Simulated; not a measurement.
**The series with 83 electrons, Bi to Cm¹³⁺**

An exercise on one series of results from a longer session: the logs are not shown, and one member is left open.

The numbers are computed with a radial shooting solver on a logarithmic mesh, Libxc functionals (scalar-relativistic Kohn-Sham, PBE, spin-polarised, spherical densities, finite nucleus; open shells are filled with parallel spins first), except any that are marked as measured or tabulated.

**The system**

- electrons: 83
- ions: Bi, Po⁺, At²⁺, Rn³⁺, Fr⁴⁺, Ra⁵⁺, Ac⁶⁺, Th⁷⁺, Pa⁸⁺, U⁹⁺, Np¹⁰⁺, Pu¹¹⁺, Am¹²⁺, Cm¹³⁺
- configuration: NIST ground configuration of each

The first run:

Settings of this run:

```text
Z 83
configuration [Hg] 6p3
relativity scalar-relativistic
functional pbe,pbe
spin polarised
nucleus finite rms 5.5211 fm
c 137.035999084
```

Steps of the session up to this table: Bi, [Hg] 6p3; Po⁺, [Hg] 6p3; At²⁺, [Hg] 6p3; Rn³⁺, [Hg] 6p3; Fr⁴⁺, [Hg] 6p3; Ra⁵⁺, [Hg] 6p3; Ac⁶⁺, [Hg] 6p3; Th⁷⁺, [Hg] 6p3; Pa⁸⁺, [Hg] 6p3; U⁹⁺, [Hg] 6p3; Np¹⁰⁺, [Hg] 5f1 6p2; Pu¹¹⁺, [Hg] 5f1 6p2; Am¹²⁺, [Hg] 5f1 6p2; Cm¹³⁺, [Hg] 5f1 6p2.

One of the session's tables, all rows but one given; the rest of the session is left out.

```
  ion  E (hartree)  ε(5d down) (eV)  ε(6s up) (eV)  ε(6s down) (eV)  ε(6p up) (eV)
   Bi            ?                ?              ?                ?              ?
  Po⁺  -22185.1618          -41.389        -25.650          -23.804        -13.774
 At²⁺  -22858.9295          -58.277        -38.037          -35.956        -24.017
 Rn³⁺  -23545.1824          -76.989        -51.849          -49.565        -35.639
 Fr⁴⁺  -24244.8072          -97.348        -66.962          -64.495        -48.502
 Ra⁵⁺  -24957.5423          -119.25        -83.297          -80.662        -62.521
 Ac⁶⁺  -25683.8477          -142.61        -100.81          -98.015        -77.636
 Th⁷⁺  -26423.0735          -167.38        -119.46          -116.51        -93.807
 Pa⁸⁺  -27176.6765          -193.52        -139.22          -136.14        -111.00
  U⁹⁺  -27943.1180          -221.00        -160.09          -156.87        -129.20
Np¹⁰⁺  -28724.4909          -245.49        -179.65          -176.52        -146.29
Pu¹¹⁺  -29519.1963          -275.23        -202.47          -199.25        -166.25
Am¹²⁺  -30329.0075          -306.26        -226.39          -223.08        -187.16
Cm¹³⁺  -31154.0941          -338.57        -251.40          -248.00        -209.03
```

Q: Estimate the row for Bi from the others.

The run gave: E (hartree): -21524.3191; ε(5d down) (eV): -26.664; ε(6s up) (eV): -14.953; ε(6s down) (eV): -13.398; ε(6p up) (eV): -5.181. In the column «E (hartree)» it is the highest.

Run times: 14 timed runs behind this took 0.3 to 0.37 s of wall time each (median 0.32 s), on one thread (processor not recorded).
